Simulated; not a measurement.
# Li13In3: a trial structure relaxed, part 2 of 2

Where does Li13In3 go from the start given, structure listed in a database for this formula (Fd-3m, No. 227)?

DFT PBE, scalar-relativistic, plane waves, PAW. The steps go on from the part before.

**4. Changed: ecutrho_ratio 9**

Input file input.yaml:

```yaml
crystal:
  lattice:
    - [0.0, 6.639781945, 6.639781945]
    - [6.639781945, 0.0, 6.639781945]
    - [6.639781945, 6.639781945, 0.0]
  atoms:
    - { symbol: Li, position: [0.5, 0.5, 0.5] }
    - { symbol: Li, position: [0.75, 0.75, 0.75] }
    - { symbol: Li, position: [0.125, 0.125, 0.125] }
    - { symbol: Li, position: [0.625, 0.125, 0.125] }
    - { symbol: Li, position: [0.125, 0.625, 0.125] }
    - { symbol: Li, position: [0.125, 0.125, 0.625] }
    - { symbol: Li, position: [0.8696399518, 0.8696399518, 0.8696399518] }
    - { symbol: Li, position: [0.8589198553, 0.3803600482, 0.3803600482] }
    - { symbol: Li, position: [0.3803600482, 0.8589198553, 0.3803600482] }
    - { symbol: Li, position: [0.3803600482, 0.3803600482, 0.8589198553] }
    - { symbol: Li, position: [0.8696399518, 0.3910801447, 0.8696399518] }
    - { symbol: Li, position: [0.8696399518, 0.8696399518, 0.3910801447] }
    - { symbol: Li, position: [0.3910801447, 0.8696399518, 0.8696399518] }
    - { symbol: Li, position: [0.3803600482, 0.3803600482, 0.3803600482] }
    - { symbol: Li, position: [0.752958345, 0.247041655, 0.752958345] }
    - { symbol: Li, position: [0.002958345, 0.497041655, 0.497041655] }
    - { symbol: Li, position: [0.497041655, 0.002958345, 0.002958345] }
    - { symbol: Li, position: [0.002958345, 0.497041655, 0.002958345] }
    - { symbol: Li, position: [0.497041655, 0.497041655, 0.002958345] }
    - { symbol: Li, position: [0.002958345, 0.002958345, 0.497041655] }
    - { symbol: Li, position: [0.752958345, 0.752958345, 0.247041655] }
    - { symbol: Li, position: [0.247041655, 0.752958345, 0.752958345] }
    - { symbol: Li, position: [0.752958345, 0.247041655, 0.247041655] }
    - { symbol: Li, position: [0.247041655, 0.247041655, 0.752958345] }
    - { symbol: Li, position: [0.497041655, 0.002958345, 0.497041655] }
    - { symbol: Li, position: [0.247041655, 0.752958345, 0.247041655] }
    - { symbol: In, position: [0.0, 0.0, 0.0] }
    - { symbol: In, position: [0.25, 0.25, 0.25] }
    - { symbol: In, position: [0.625, 0.625, 0.625] }
    - { symbol: In, position: [0.125, 0.625, 0.625] }
    - { symbol: In, position: [0.625, 0.125, 0.625] }
    - { symbol: In, position: [0.625, 0.625, 0.125] }
basis:
  ecutwfc: 420
  ecutrho_ratio: 9
kpoints:
  mp_grid: { grid: [6, 6, 6] }
hamiltonian:
  xc: pbe
scf:
  occupations: { method: gaussian, width: 0.1 }
output:
  forces: true
  eigenvalues: true
  stress: true
```

On the command line:

```bash
$ dft run input.yaml --threads 1 --pin off --max-ram 2560MiB --backend cpu --events-out ev --progress --plain --runs-dir out
```

What it wrote, shortened:

```text
Warning: RAYON_NUM_THREADS=1 ignored (pool sized by the plan → 1); use --threads N
[...]
Pseudopotentials: kind: paw
Pseudopotential: Li, paw, valence charge 3, recommended cutoff 420 eV (normal), Li.paw
Pseudopotential: In, paw, valence charge 13, recommended cutoff 420 eV (normal), In.paw
Functional definition: PBE
[...]
Crystal: 32 atoms, lattice volume = 585.452 Å³
Basis set: ecut = 420 eV, 11575 PW (Γ), exchange–correlation on 192×192×192 points (8 copies of the dense FFT grid, shifted against one another)
Bands: 110, of which v1, the nominal top of the filled ones, is band 78 counted from 1 (77 counted from 0)
Symmetry: 48 space group operations
Space group: Fd-3m (ITA 227), of the structure as read, at distance tolerance 8.4e-5 Å
k-points: 16 of 216
[...]
SCF converged after 9 iterations
Free energy (F): -38915.847082 eV
[...]
E sigma→0 (E₀):  -38915.830726 eV
Entropy (-TS):   -0.032712 eV (-1.022 meV/atom)
Fermi energy:    3.876926 eV
[...]
--- Forces (eV/Å), atoms counted from 1 ---
  atom   1  Li    -0.00000000    -0.00000000     0.00000000
  atom   2  Li    -0.00000000     0.00000000    -0.00000000
  atom   3  Li    -0.00000000     0.00000000     0.00000000
  atom   4  Li     0.00000000    -0.00000000    -0.00000000
  atom   5  Li     0.00000000    -0.00000000     0.00000000
  atom   6  Li    -0.00000000     0.00000000    -0.00000000
  atom   7  Li     0.00114167     0.00114167     0.00114167
  atom   8  Li    -0.00114167     0.00114167     0.00114167
[...]
--- Stress (GPa, compression-positive) ---
       -0.004303       0.000000       0.000000
        0.000000      -0.004303      -0.000000
        0.000000       0.000000      -0.004303
  P = ⅓ Tr σ = -0.0043 GPa (-0.043 kbar)
--- Band table (eV; the first three rows and the last of 16) ---
[...]
```

It took 1.9 min on 1 thread of Arm Neoverse V1, shared host; peak memory 1.8 GiB.

```tsv
run	ending	energy change	pressure (GPa)	gap (eV)	force (eV/Å)	cycles	time
step 3	converged	0	0.0	0.00	0.00	-	7.9 min
variant	converged	0.0 meV/atom	0.0	0.00	0.00	9	1.9 min
```

Changing the numerical grids hardly moves the energy: 0.0 meV/atom.

**5. Results**

What follows sums up all 2 parts. Changes of volume or cell count from the first structure of part 1.

Formation energies count from the elements, computed with the same settings in runs not shown here.

```
                          quantity                                                                         value
               cell (conventional)  a = 13.280 Å, b = 13.280 Å, c = 13.280 Å, α = 90.00°, β = 90.00°, γ = 90.00°
                       space group                                                               Fd-3m (No. 227)
                            volume                                                                 18.30 Å³/atom
                   gap on the mesh                                                                  none (metal)
formation energy from the elements                                                                -0.216 eV/atom
```

In words: The space group stayed Fd-3m, and from the first guess the volume went from 18.03 to 18.30 Å³/atom. With -0.22 eV/atom it lies under the elements, which doesn't yet make it stable against other compounds of them.
